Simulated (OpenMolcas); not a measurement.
# Os⁵⁺ among point charges: CASSCF and CASPT2 levels and susceptibility, part 2 of 2

How does a field of 2 point charges split the states of Os⁵⁺, and what χT follows?

OpenMolcas 26.06; ANO-RCC-VDZP, DKH2, active space 3 electrons in 5 orbitals (5d), orbitals: per spin and parity. Surroundings: 2 point charges of -1.5 e arranged as a linear pair (D∞h), 1.8 Å from the ion. The steps go on from the part before.

## (6) CASPT2: IPEA 0.25, imaginary shift 0.1 (closed shells correlated: 5s 5p)

Contents of a.inp:

```
>>> COPY JOB001 $Project.JobIph
&CASPT2
Multistate=10 1 2 3 4 5 6 7 8 9 10
NoMult
Frozen=14 16
IPEA=0.25
Imaginary=0.1
MaxIter=60
WThr=0.0 0.3 0.05
PrWF=0.5
NoMix
>>> COPY JOB002 $Project.JobIph
&CASPT2
Multistate=40 1 2 3 4 5 6 7 8 9 10 11 12 13 14 15 16 17 18 19 20 21 22
23 24 25 26 27 28 29 30 31 32 33 34 35 36 37 38 39 40
NoMult
Frozen=14 16
IPEA=0.25
Imaginary=0.1
MaxIter=60
WThr=0.0 0.3 0.05
PrWF=0.5
NoMix
```

What it wrote:

```text
Orbital specifications:
      -----------------------

      Symmetry species                           1   2
                                                ag  au
      Frozen orbitals                           14  16
      Inactive orbitals                          1   3
      Active orbitals                            5   0
      Secondary orbitals                        16  13
      Deleted orbitals                           0   0
      Number of basis functions                 36  32
Type of calculation                        SS-CASPT2
      Fock operator                              state-specific
      IPEA shift                                 0.25
      Real shift                                 0.00
      Imaginary shift                            0.10
      The input orbitals will be transformed to quasi-canonical
Reference energy:      -17236.7273543663
      E2 (Non-variational):      -0.1695771826
      Shift correction:          -0.0000523827
      E2 (Variational):          -0.1696295653
      Total energy:          -17236.8969839316
      Residual norm:              0.0000008926
      Reference weight:           0.97250
      Contributions to the CASPT2 correlation energy
      Active & Virtual Only:         -0.0107666678
      One Inactive Excited:          -0.0745887098
      Two Inactive Excited:          -0.0842218050
Reference energy:      -17236.7273543663
      E2 (Non-variational):      -0.1695771799
      Shift correction:          -0.0000523827
      E2 (Variational):          -0.1696295626
      Total energy:          -17236.8969839288
      Residual norm:              0.0000008926
      Reference weight:           0.97250
      Contributions to the CASPT2 correlation energy
      Active & Virtual Only:         -0.0107666666
      One Inactive Excited:          -0.0745887083
      Two Inactive Excited:          -0.0842218050
::    CASPT2 Root  1     Total energy: -17236.89698393
::    CASPT2 Root  2     Total energy: -17236.89698393
::    CASPT2 Root  3     Total energy: -17236.87670578
::    CASPT2 Root  4     Total energy: -17236.85930572
::    CASPT2 Root  5     Total energy: -17236.85928408
::    CASPT2 Root  6     Total energy: -17236.82431969
::    CASPT2 Root  7     Total energy: -17236.82431969
::    CASPT2 Root  8     Total energy: -17236.79559452
::    CASPT2 Root  9     Total energy: -17236.79559452
::    CASPT2 Root 10     Total energy: -17236.71561840
Orbital specifications:
      -----------------------

      Symmetry species                           1   2
                                                ag  au
      Frozen orbitals                           14  16
      Inactive orbitals                          1   3
      Active orbitals                            5   0
      Secondary orbitals                        16  13
      Deleted orbitals                           0   0
      Number of basis functions                 36  32
Type of calculation                        SS-CASPT2
      Fock operator                              state-specific
      IPEA shift                                 0.25
      Real shift                                 0.00
      Imaginary shift                            0.10
      The input orbitals will be transformed to quasi-canonical
Reference energy:      -17236.6711126286
      E2 (Non-variational):      -0.1751000719
      Shift correction:          -0.0000550100
      E2 (Variational):          -0.1751550819
      Total energy:          -17236.8462677105
      Residual norm:              0.0000004863
      Reference weight:           0.97145
      Contributions to the CASPT2 correlation energy
      Active & Virtual Only:         -0.0137849447
      One Inactive Excited:          -0.0751640903
      Two Inactive Excited:          -0.0861510369
Reference energy:      -17236.6711126286
      E2 (Non-variational):      -0.1750997689
      Shift correction:          -0.0000550090
      E2 (Variational):          -0.1751547778
      Total energy:          -17236.8462674065
      Residual norm:              0.0000004863
      Reference weight:           0.97145
      Contributions to the CASPT2 correlation energy
      Active & Virtual Only:         -0.0137848056
      One Inactive Excited:          -0.0751639300
      Two Inactive Excited:          -0.0861510332
::    CASPT2 Root  1     Total energy: -17236.84626771
::    CASPT2 Root  2     Total energy: -17236.84626741
::    CASPT2 Root  3     Total energy: -17236.83990823
::    CASPT2 Root  4     Total energy: -17236.83990860
::    CASPT2 Root  5     Total energy: -17236.83165332
::    CASPT2 Root  6     Total energy: -17236.83165583
::    CASPT2 Root  7     Total energy: -17236.83359950
::    CASPT2 Root  8     Total energy: -17236.83359949
::    CASPT2 Root  9     Total energy: -17236.81250773
::    CASPT2 Root 10     Total energy: -17236.81250774
::    CASPT2 Root 11     Total energy: -17236.81077091
::    CASPT2 Root 12     Total energy: -17236.81070934
::    CASPT2 Root 13     Total energy: -17236.79554794
::    CASPT2 Root 14     Total energy: -17236.78656436
::    CASPT2 Root 15     Total energy: -17236.78656458
::    CASPT2 Root 16     Total energy: -17236.78516828
::    CASPT2 Root 17     Total energy: -17236.78516824
::    CASPT2 Root 18     Total energy: -17236.78986160
::    CASPT2 Root 19     Total energy: -17236.78117117
::    CASPT2 Root 20     Total energy: -17236.76299204
::    CASPT2 Root 21     Total energy: -17236.74985950
::    CASPT2 Root 22     Total energy: -17236.74986013
::    CASPT2 Root 23     Total energy: -17236.74797991
::    CASPT2 Root 24     Total energy: -17236.74797990
::    CASPT2 Root 25     Total energy: -17236.73629362
::    CASPT2 Root 26     Total energy: -17236.73629861
::    CASPT2 Root 27     Total energy: -17236.72833054
::    CASPT2 Root 28     Total energy: -17236.72833054
::    CASPT2 Root 29     Total energy: -17236.70674733
::    CASPT2 Root 30     Total energy: -17236.70674688
```

This run: 5.5 s of run time, 1 thread of Arm Neoverse V1, shared host.

SS-CASPT2: lowest energy less the reference's lowest, -0.1696 hartree; reference weights 0.957 to 0.973.

Spin-free states, with their symmetry labels:

| state | degeneracy | E (cm-1) | free-ion L (%) |
| --- | --- | --- | --- |
| 4Pi | 2 | 0 | F (69) |
| 4Sigma | 1 | 4451 | F (90) |
| 4Delta | 2 | 8272 | F (100) |
| 2Delta | 2 | 11131 | G (34) |
| 2H | 2 | 12527 | H (100) |
| 2Pi | 2 | 13911 | D (48) |
| 2Phi | 2 | 14338 | G (58) |
| 4Phi | 2 | 15948 | F (100) |
| 2Pi | 2 | 18540 | G (62) |
| 2Gamma | 2 | 18928 | G (74) |
| 4Pi | 2 | 22252 | P (69) |
| 2Sigma | 1 | 22263 | G (82) |
| 2Sigma | 1 | 23511 | P (98) |
| 2Gamma | 2 | 24234 | H (74) |
| 2Delta | 2 | 24541 | D (48) |
| 2Sigma | 1 | 25418 | D (87) |
| 2Sigma | 1 | 29408 | H (68) |
| 2Phi | 2 | 32290 | H (70) |
| 2Pi | 2 | 32703 | H (40) |
| 2Delta | 2 | 35267 | H (80) |
| 2Pi | 2 | 37015 | D (48) |
| 4Sigma | 1 | 39805 | P (90) |
| 2Phi | 2 | 41752 | F (78) |
| 2Delta | 2 | 46725 | D (67) |

With spin-orbit coupling:

```
E (cm-1)  Degeneracy  2S+1                g
       0           2     4   0.48 0.77 0.77
    5410           2     4   0.00 0.00 3.88
    6610           2     4   0.05 0.05 3.15
    9570           2     4   0.00 0.00 7.13
   11920           2     4   0.00 0.00 2.14
   14540           2     4   0.20 0.36 0.36
   15620           2     4   0.00 0.00 4.76
   16350           2     2   0.00 0.00 8.39
   16790           2     4   0.00 0.00 5.63
   17080           2     2   0.00 0.00 8.73
   17360           2     4   0.68 4.55 4.55
   20490           2     2   0.00 0.00 6.36
   21250           2     2   0.57 1.98 1.98
   21520           2     4   0.00 0.00 1.43
   24490           2     2   0.00 0.00 7.34
   24540           2     4   0.00 0.00 4.33
   24580           2     2   0.00 0.00 2.49
   25460           2     2   0.73 0.73 2.43
   26980           2     2   0.00 0.00 3.86
   27050           2     2  0.00 0.00 12.00
   27290           2     4   0.00 0.00 8.26
   29760           2     2   0.46 1.17 1.17
   29940           2     2  0.00 0.00 10.44
   31390           2     2   0.00 0.00 4.86
```

Powder χT (cm³ K/mol): 0.04 at 2 K, 0.04 at 5 K, 0.04 at 10 K, 0.05 at 20 K, 0.05 at 50 K, 0.05 at 100 K, 0.06 at 150 K, 0.06 at 200 K, 0.07 at 250 K, 0.07 at 300 K.

## (7) The methods side by side

A. CASSCF
B. SS-CASPT2, IPEA 0.25, imaginary shift 0.1 (closed shells correlated: 5s 5p)

| method | ground state | first state of that spin (cm-1) | first gap with spin-orbit (cm-1) | χT at 300 K |
| --- | --- | --- | --- | --- |
| A | 4Pi | 4Sigma 4269 | 5080.1 | 0.06 |
| B | 4Pi | 4Sigma 4451 | 5413.8 | 0.07 |

## (8) Summary of results

This closing draws on all 2 parts.

| quantity | value |
| --- | --- |
| method | SS-CASPT2, IPEA 0.25, imaginary shift 0.1 (closed shells correlated: 5s 5p) |
| spin-free ground state | 4Pi, 2-fold in its orbital part |
| first state of the same spin within the active space | 4Sigma at 4450 cm⁻¹ |
| lowest level | 2-fold, g = 0.48, 0.77, 0.77 |
| next level | 5413.8 cm⁻¹ |
| χT at 300 K | 0.07 cm³ K/mol |
| effective moment at 300 K | 0.75 μB |

Cost by method:

| method | time of its own steps | time with the reference |
| --- | --- | --- |
| A. CASSCF | 11 s | 11 s |
| B. SS-CASPT2, IPEA 0.25, imaginary shift 0.1, +5s 5p | 5.5 s | 17 s |

Times are of one thread on a shared host.

What this shows: The spin-free ground state (4Pi) comes to 69 % from free-ion F terms and keeps the highest spin of the shell. χT at 300 K is 0.07, against 1.88 cm³ K/mol for the spin alone, so spin-orbit coupling lowers it. CASPT2 does not keep the components of a term degenerate, and the means are used. The field of point charges can differ much from that of real complexes. This is an electrostatic model: the charges have no orbitals.
